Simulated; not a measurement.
**BaNiS2: relaxation and properties**

This session takes BaNiS2 and sets out to relax cell and atoms and compute bands, density of states and charges.

Computed with an electronic-structure code (DFT PBEsol, scalar-relativistic, plane waves, PAW, unless a step's input says otherwise).

## Step 1: The system as given

It takes space group P4/nmm (No. 129, tetragonal). The conventional cell has a = 4.430 Å, b = 4.430 Å, c = 8.893 Å, α = 90.00°, β = 90.00°, γ = 90.00°. Ba (site symmetry 4mm) is surrounded by 9 S at 3.09 to 3.50 Å and 1 Ni at 3.48 Å. Ni (site symmetry 4mm) is surrounded by 5 S at 2.32 to 2.34 Å. Around S (site symmetry -4m2) lie 4 Ni at 2.34 Å. S (site symmetry 4mm) has 1 Ni at 2.32 Å and 5 Ba at 3.09 to 3.16 Å as nearest neighbours.

As a file:

```xyz
8
Lattice="4.4300 0.0000 0.0000 0.0000 4.4300 0.0000 0.0000 0.0000 8.8930" Properties=species:S:1:pos:R:3 pbc="T T T"
Ba    2.2150    0.0000    7.1571
Ba    0.0000    2.2150    1.7359
Ni    2.2150    0.0000    3.6773
Ni    0.0000    2.2150    5.2157
S     0.0000    0.0000    4.4465
S     2.2150    2.2150    4.4465
S     2.2150    0.0000    1.3589
S     0.0000    2.2150    7.5341
```

Source of the structure: the Crystallography Open Database.

(A quick probe on a coarse mesh, which set the mesh and smearing, is not shown.)

## Step 3: The relaxation

File input.yaml:

```yaml
crystal:
  lattice:
    - [4.43, 0.0, 0.0]
    - [0.0, 4.43, 0.0]
    - [0.0, 0.0, 8.893]
  atoms:
    - { symbol: Ba, position: [0.5, 0.0, 0.8048] }
    - { symbol: Ba, position: [0.0, 0.5, 0.1952] }
    - { symbol: Ni, position: [0.5, 0.0, 0.4135], spin: 0.39 }
    - { symbol: Ni, position: [0.0, 0.5, 0.5865], spin: 0.39 }
    - { symbol: S, position: [0.0, 0.0, 0.5] }
    - { symbol: S, position: [0.5, 0.5, 0.5] }
    - { symbol: S, position: [0.5, 0.0, 0.1528] }
    - { symbol: S, position: [0.0, 0.5, 0.8472] }
basis:
  ecutwfc: 420
kpoints:
  mp_grid: { grid: [8, 8, 4] }
hamiltonian:
  xc: pbesol
scf:
  occupations: { method: gaussian, width: 0.1 }
output:
  forces: true
  stress: true
  eigenvalues: true
  populations: true
  write_density: true
  write_potential: true
  elf: true
  volumetric_format: npy
magnetization:
  spin_polarized: true
relax:
  adjacent_minimum: "off"
  f_tol: 0.005
  max_steps: 80
  cell: { stress_tol: 0.05 }
```

Run with:

```console
dft run input.yaml --threads 2 --pin off --max-ram 5120MiB --backend cpu --events-out ev --progress --plain --runs-dir out
```

The session goes on with these runs: static run: bands, density of states and charges.

Before running it: what results should come out? Wanted: relaxed cell; volume; formation energy; gap; states at the Fermi level; Bader charges.

**Answer**, as computed:

```
                                                               quantity                                                                      value
                                                           relaxed cell  a = 4.338 Å, b = 4.338 Å, c = 8.762 Å, α = 90.00°, β = 90.00°, γ = 90.00°
                                                   space group (0.01 Å)                                                           P4/nmm (No. 129)
                                                                 volume                                                              20.61 Å³/atom
formation energy (elements from runs with the same settings, not shown)                                                              -1.30 eV/atom
                                                                    gap                                                               none (metal)
                                              states at the Fermi level                                                       1.17 per eV per cell
                                                          Bader charges                                     Ba +1.38, Ni +0.42, S -1.14 to -0.66 e
```

The relaxed volume is 5.5 % smaller than at the start. That is more than thermal expansion of the reported cell explains. A measured lattice constant a of BaNiS2 is 4.4404 Å (“Anomalous metallic state in quasi-two-dimensional BaNiS2”, 2015, arxiv:1510.03458); the calculated 4.338 Å misses it by -2.3 %. Measured lattice constant c of BaNiS2: 8.897 Å (“Anomalous metallic state in quasi-two-dimensional BaNiS2”, 2015, arxiv:1510.03458). This calculation gives 8.762 Å (-1.5 %). That is the cell relaxed with PBEsol, without thermal expansion or zero-point motion. It comes out metallic. Of the projected weight within 0.25 eV of the Fermi level, the largest part is Ni 3d (52 %) and S 3p (45 %). Charge transfer between the atoms is strong (Bader charges up to 1.4 e). Some metallic runs here have no spin polarisation while others do, so their energies compare only roughly.

**Sources of the measured values.**

From “Anomalous metallic state in quasi-two-dimensional BaNiS2”, 2015, arxiv:1510.03458, for a bulk crystal of BaNiS2: lattice constant a 4.4404 ± 0.0006 Å; lattice constant c 8.897 ± 0.002 Å.

Wall time of the runs with 8 atoms in the input: PBEsol single point (2 runs), 23 s to 2.2 min each; PBEsol cell relaxation, 7 min. They ran on 2 threads of AMD EPYC 7R43 (Zen 3). This isn't a like-for-like benchmark. The hosts were shared with other jobs. The program was a development build.
